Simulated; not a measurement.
# Rh: biaxial against axial strain, part 2 of 2

The task, for Rh: map the energy over biaxial and axial strain.

DFT PBEsol, scalar-relativistic, plane waves, PAW.

### Step 10. At p = 0.030, q = 0.000

The input, input.yaml:

```yaml
crystal:
  lattice:
    - [0.0, 1.9585965, 1.90155]
    - [1.9585965, 0.0, 1.90155]
    - [1.9585965, 1.9585965, 0.0]
  atoms:
    - { symbol: Rh, position: [0.0, 0.0, 0.0] }
basis:
  ecutwfc: 420
kpoints:
  mp_grid: { grid: [22, 22, 22] }
hamiltonian:
  xc: pbesol
scf:
  occupations: { method: gaussian, width: 0.15 }
output:
  forces: true
  stress: true
  eigenvalues: true
```

The run is started by

```bash
$ dft run input.yaml --threads 1 --pin off --max-ram 1228MiB --backend cpu --events-out ev --progress --plain --runs-dir out
```

Log, cut to the lines that bear on the results:

```text
Warning: RAYON_NUM_THREADS=1 ignored (pool sized by the plan → 1); use --threads N
[...]
Pseudopotentials: kind: paw
Pseudopotential: Rh, paw, valence charge 17, recommended cutoff 420 eV (normal), Rh.paw
Functional definition: PBEsol
[...]
Crystal: 1 atoms, lattice volume = 14.589 Å³
Basis set: ecut = 420 eV, 283 PW (Γ), exchange–correlation on 40×40×40 points (8 copies of the dense FFT grid, shifted against one another)
Bands: 13, of which v1, the nominal top of the filled ones, is band 9 counted from 1 (8 counted from 0)
Symmetry: 16 space group operations
Space group: I4/mmm (ITA 139), of the structure as read, at distance tolerance 2.4e-5 Å
k-points: 834 of 10648
[...]
SCF iter   1: F=—  HF=-6338.683553 eV  |F-HF|=—  |Δ(HF+E_count)|=         —  Δρ=1.01e-2  dr2=1.28e-2  ethr=1.77e-3  ⟨swp⟩=4.7  Hψ=58811  notcnv=0
[...]
SCF iter   6: F=-6338.679553 eV  HF=-6338.679553 eV  |F-HF|=4.05e-10  |Δ(HF+E_count)|=   4.47e-9  Δρ=5.53e-6  dr2=9.94e-10  ethr=1.33e-10  ⟨swp⟩=2.2  Hψ=33683  notcnv=0
[...]
SCF converged after 6 iterations
Free energy (F): -6338.679553 eV
[...]
E sigma→0 (E₀):  -6338.671295 eV
Entropy (-TS):   -0.016516 eV (-16.516 meV/atom)
Fermi energy:    20.580970 eV
[...]
--- Forces (eV/Å), atoms counted from 1 ---
  atom   1  Rh     0.00000000     0.00000000     0.00000000
[...]
--- Stress (GPa, compression-positive) ---
      -20.530992       0.000000       0.000000
        0.000000     -20.530992       0.000000
        0.000000       0.000000     -14.547475
  P = ⅓ Tr σ = -18.5365 GPa (-185.365 kbar)
--- Band table (eV; the first three rows and the last of 834) ---
  k-point 0: bands = ["-58.0580", "-25.6193", "-25.6193", "-25.6041", "12.9649", "17.6681", "17.6681", "17.9562", "19.5045", "19.8514", "36.3778", "41.1050", "41.1050"]
[...]
```

Wall time 11 s (1 thread of an Arm CPU, shared host); peak memory 0.42 GiB.

### Step 11. At p = 0.030, q = 0.030

input.yaml: that of step 10 with these lines changed.

```diff
@@ -2,4 +2,4 @@
   lattice:
-    - [0.0, 1.9585965, 1.90155]
-    - [1.9585965, 0.0, 1.90155]
+    - [0.0, 1.9585965, 1.9585965]
+    - [1.9585965, 0.0, 1.9585965]
     - [1.9585965, 1.9585965, 0.0]
```

The run is started by

```bash
$ dft run input.yaml --threads 1 --pin off --max-ram 1228MiB --backend cpu --events-out ev --progress --plain --runs-dir out
```

Log, cut to the lines that bear on the results:

```text
Warning: RAYON_NUM_THREADS=1 ignored (pool sized by the plan → 1); use --threads N
[...]
[... 3 set-up lines as earlier in the session ...]
[...]
Crystal: 1 atoms, lattice volume = 15.027 Å³
Basis set: ecut = 420 eV, 283 PW (Γ), exchange–correlation on 40×40×40 points (8 copies of the dense FFT grid, shifted against one another)
Bands: 13, of which v1, the nominal top of the filled ones, is band 9 counted from 1 (8 counted from 0)
[... 1 set-up line as earlier in the session ...]
Space group: Fm-3m (ITA 225), of the structure as read, at distance tolerance 2.5e-5 Å
k-points: 328 of 10648
[...]
SCF iter   1: F=—  HF=-6338.630923 eV  |F-HF|=—  |Δ(HF+E_count)|=         —  Δρ=1.02e-2  dr2=1.40e-2  ethr=1.77e-3  ⟨swp⟩=4.7  Hψ=22955  notcnv=0
[...]
SCF iter   6: F=-6338.626603 eV  HF=-6338.626603 eV  |F-HF|=5.28e-11  |Δ(HF+E_count)|=   5.01e-9  Δρ=1.29e-6  dr2=6.08e-11  ethr=8.62e-11  ⟨swp⟩=2.1  Hψ=13027  notcnv=0
[...]
SCF converged after 6 iterations
Free energy (F): -6338.626603 eV
[...]
E sigma→0 (E₀):  -6338.617928 eV
Entropy (-TS):   -0.017350 eV (-17.350 meV/atom)
Fermi energy:    19.792767 eV
[...]
--- Forces (eV/Å), atoms counted from 1 ---
  atom   1  Rh    -0.00000000    -0.00000000     0.00000000
[...]
--- Stress (GPa, compression-positive) ---
      -23.893927      -0.000000      -0.000000
       -0.000000     -23.893927       0.000000
       -0.000000       0.000000     -23.893927
  P = ⅓ Tr σ = -23.8939 GPa (-238.939 kbar)
--- Band table (eV; the first three rows and the last of 328) ---
  k-point 0: bands = ["-58.7680", "-26.3543", "-26.3543", "-26.3543", "12.3879", "17.0976", "17.0976", "17.0976", "18.9329", "18.9329", "35.5836", "40.4447", "40.4447"]
[...]
```

Wall time 4.1 s (1 thread of an Arm CPU, shared host); peak memory 0.33 GiB.

### Step 12. p = -0.030, q = -0.015

input.yaml: that of step 11 with these lines changed.

```diff
@@ -2,5 +2,5 @@
   lattice:
-    - [0.0, 1.9585965, 1.9585965]
-    - [1.9585965, 0.0, 1.9585965]
-    - [1.9585965, 1.9585965, 0.0]
+    - [0.0, 1.8445035, 1.87302675]
+    - [1.8445035, 0.0, 1.87302675]
+    - [1.8445035, 1.8445035, 0.0]
   atoms:
```

The run is started by

```bash
$ dft run input.yaml --threads 1 --pin off --max-ram 1228MiB --backend cpu --events-out ev --progress --plain --runs-dir out
```

Log, cut to the lines that bear on the results:

```text
Warning: RAYON_NUM_THREADS=1 ignored (pool sized by the plan → 1); use --threads N
[...]
[... 3 set-up lines as earlier in the session ...]
[...]
Crystal: 1 atoms, lattice volume = 12.745 Å³
Basis set: ecut = 420 eV, 259 PW (Γ), exchange–correlation on 36×36×36 points (8 copies of the dense FFT grid, shifted against one another)
Bands: 13, of which v1, the nominal top of the filled ones, is band 9 counted from 1 (8 counted from 0)
[... 1 set-up line as earlier in the session ...]
Space group: I4/mmm (ITA 139), of the structure as read, at distance tolerance 2.3e-5 Å
k-points: 834 of 10648
[...]
SCF iter   1: F=—  HF=-6338.709511 eV  |F-HF|=—  |Δ(HF+E_count)|=         —  Δρ=9.57e-3  dr2=8.76e-3  ethr=1.77e-3  ⟨swp⟩=4.9  Hψ=59104  notcnv=0
[...]
SCF iter   6: F=-6338.706789 eV  HF=-6338.706789 eV  |F-HF|=2.46e-10  |Δ(HF+E_count)|=   5.76e-9  Δρ=4.48e-6  dr2=5.73e-10  ethr=4.08e-11  ⟨swp⟩=2.2  Hψ=33817  notcnv=0
[...]
SCF converged after 6 iterations
Free energy (F): -6338.706789 eV
[...]
E sigma→0 (E₀):  -6338.700159 eV
Entropy (-TS):   -0.013260 eV (-13.260 meV/atom)
Fermi energy:    24.508799 eV
[...]
--- Forces (eV/Å), atoms counted from 1 ---
  atom   1  Rh     0.00000000    -0.00000000     0.00000000
[...]
--- Stress (GPa, compression-positive) ---
       21.494058       0.000000       0.000000
        0.000000      21.494058       0.000000
        0.000000       0.000000      16.714204
  P = ⅓ Tr σ = 19.9008 GPa (199.008 kbar)
--- Band table (eV; the first three rows and the last of 834) ---
  k-point 0: bands = ["-54.5515", "-21.9342", "-21.9243", "-21.9243", "15.8869", "20.9023", "21.0882", "21.0882", "23.2874", "23.5169", "40.1327", "45.5214", "46.0330"]
[...]
```

It took 10 s on 1 thread of an Arm CPU, shared host; peak memory 0.4 GiB.

### Step 13. At p = -0.030, q = 0.015

input.yaml: that of step 12 with these lines changed.

```diff
@@ -2,4 +2,4 @@
   lattice:
-    - [0.0, 1.8445035, 1.87302675]
-    - [1.8445035, 0.0, 1.87302675]
+    - [0.0, 1.8445035, 1.93007325]
+    - [1.8445035, 0.0, 1.93007325]
     - [1.8445035, 1.8445035, 0.0]
```

The run is started by

```bash
$ dft run input.yaml --threads 1 --pin off --max-ram 1228MiB --backend cpu --events-out ev --progress --plain --runs-dir out
```

Log, cut to the lines that bear on the results:

```text
Warning: RAYON_NUM_THREADS=1 ignored (pool sized by the plan → 1); use --threads N
[...]
[... 3 set-up lines as earlier in the session ...]
[...]
Crystal: 1 atoms, lattice volume = 13.133 Å³
Basis set: ecut = 420 eV, 267 PW (Γ), exchange–correlation on 36×36×36 points (8 copies of the dense FFT grid, shifted against one another)
Bands: 13, of which v1, the nominal top of the filled ones, is band 9 counted from 1 (8 counted from 0)
[... 2 set-up lines as earlier in the session ...]
k-points: 834 of 10648
[...]
SCF iter   1: F=—  HF=-6338.729904 eV  |F-HF|=—  |Δ(HF+E_count)|=         —  Δρ=9.68e-3  dr2=9.54e-3  ethr=1.77e-3  ⟨swp⟩=4.8  Hψ=58951  notcnv=0
[...]
SCF iter   6: F=-6338.726958 eV  HF=-6338.726958 eV  |F-HF|=4.53e-10  |Δ(HF+E_count)|=   6.96e-9  Δρ=5.57e-6  dr2=9.87e-10  ethr=5.57e-11  ⟨swp⟩=1.7  Hψ=33984  notcnv=0
[...]
SCF converged after 6 iterations
Free energy (F): -6338.726958 eV
[...]
E sigma→0 (E₀):  -6338.720048 eV
Entropy (-TS):   -0.013820 eV (-13.820 meV/atom)
Fermi energy:    23.588418 eV
[...]
--- Forces (eV/Å), atoms counted from 1 ---
  atom   1  Rh     0.00000000     0.00000000     0.00000000
[...]
--- Stress (GPa, compression-positive) ---
       13.653161       0.000000       0.000000
        0.000000      13.653161      -0.000000
        0.000000       0.000000       0.471630
  P = ⅓ Tr σ = 9.2593 GPa (92.593 kbar)
--- Band table (eV; the first three rows and the last of 834) ---
  k-point 0: bands = ["-55.3659", "-22.8072", "-22.7792", "-22.7792", "15.1961", "19.9173", "20.4576", "20.4576", "22.1932", "22.8526", "39.2995", "43.9007", "45.3235"]
[...]
```

It took 11 s on 1 thread of an Arm CPU, shared host; peak memory 0.4 GiB.

### Step 14. Point p = -0.015, q = -0.030

input.yaml: that of step 13 with these lines changed.

```diff
@@ -2,5 +2,5 @@
   lattice:
-    - [0.0, 1.8445035, 1.93007325]
-    - [1.8445035, 0.0, 1.93007325]
-    - [1.8445035, 1.8445035, 0.0]
+    - [0.0, 1.87302675, 1.8445035]
+    - [1.87302675, 0.0, 1.8445035]
+    - [1.87302675, 1.87302675, 0.0]
   atoms:
```

The run is started by

```bash
$ dft run input.yaml --threads 1 --pin off --max-ram 1228MiB --backend cpu --events-out ev --progress --plain --runs-dir out
```

Log, cut to the lines that bear on the results:

```text
[...]
SCF converged after 6 iterations
Free energy (F): -6338.727679 eV
[...]
E sigma→0 (E₀):  -6338.720891 eV
Entropy (-TS):   -0.013577 eV (-13.577 meV/atom)
Fermi energy:    24.035478 eV
[...]
--- Forces (eV/Å), atoms counted from 1 ---
  atom   1  Rh     0.00000000     0.00000000    -0.00000000
[...]
--- Stress (GPa, compression-positive) ---
       12.607330       0.000000       0.000000
        0.000000      12.607330       0.000000
        0.000000       0.000000      17.056627
  P = ⅓ Tr σ = 14.0904 GPa (140.904 kbar)
--- Band table (eV; the first three rows and the last of 834) ---
  k-point 0: bands = ["-54.9723", "-22.3763", "-22.3763", "-22.3668", "15.5299", "20.5757", "20.5757", "20.7534", "22.8449", "23.0640", "39.6881", "45.1643", "45.1643"]
[...]
```

It took 10 s on 1 thread of an Arm CPU, shared host; peak memory 0.4 GiB.

### Step 15. Point p = -0.015, q = 0.000

input.yaml: that of step 14 with these lines changed.

```diff
@@ -2,4 +2,4 @@
   lattice:
-    - [0.0, 1.87302675, 1.8445035]
-    - [1.87302675, 0.0, 1.8445035]
+    - [0.0, 1.87302675, 1.90155]
+    - [1.87302675, 0.0, 1.90155]
     - [1.87302675, 1.87302675, 0.0]
```

The run is started by

```bash
$ dft run input.yaml --threads 1 --pin off --max-ram 1228MiB --backend cpu --events-out ev --progress --plain --runs-dir out
```

Log, cut to the lines that bear on the results:

```text
[...]
SCF converged after 6 iterations
Free energy (F): -6338.749614 eV
[...]
E sigma→0 (E₀):  -6338.742491 eV
Entropy (-TS):   -0.014246 eV (-14.246 meV/atom)
Fermi energy:    23.117459 eV
[...]
--- Forces (eV/Å), atoms counted from 1 ---
  atom   1  Rh     0.00000000     0.00000000    -0.00000000
[...]
--- Stress (GPa, compression-positive) ---
        5.142160       0.000000       0.000000
        0.000000       5.142160       0.000000
        0.000000       0.000000       1.009011
  P = ⅓ Tr σ = 3.7644 GPa (37.644 kbar)
--- Band table (eV; the first three rows and the last of 834) ---
  k-point 0: bands = ["-55.7904", "-23.2428", "-23.2338", "-23.2338", "14.8412", "19.7590", "19.9313", "19.9313", "21.9802", "22.1907", "38.8186", "43.9840", "44.4601"]
[...]
```

It took 11 s on 1 thread of an Arm CPU, shared host; peak memory 0.41 GiB.

### Step 16. The scan collected

Energy above the undisturbed cell in meV/atom; points alike by symmetry are filled in, and a dash was not computed:

```csv
p \ q,-0.030,-0.015,0.000,0.015,0.030
-0.030,68.3,42.5,27.5,22.3,26.0
-0.015,21.6,–,-0.3,–,–
0.000,4.8,–,0.0,–,28.7
0.015,–,–,–,–,–
0.030,45.0,–,69.7,–,122.7
```

Pressure in GPa:

```csv
p \ q,-0.030,-0.015,0.000,0.015,0.030
-0.030,26.1,19.9,14.3,9.3,4.7
-0.015,14.1,–,3.8,–,–
0.000,3.9,–,-5.1,–,-12.3
0.015,–,–,–,–,–
0.030,-11.7,–,-18.5,–,-23.9
```

### Step 17. Outcome

This closing draws on all 2 parts.

| quantity | value |
| --- | --- |
| highest point | 122.7 meV/atom at (p, q) = (0.030, 0.030) |
| lowest point away from the origin | -0.3 meV/atom at (-0.015, 0.000) |

In words: Of the points run, the lowest is (-0.015, 0.000), 0.3 meV/atom below the undisturbed cell, which was taken as given and not relaxed at this level. At |p| = |q| = 0.030, points where p and q have the same sign cost 95.5 meV/atom on average, those of opposite sign 35.5: stretching in the plane is cheaper with a contraction along z.
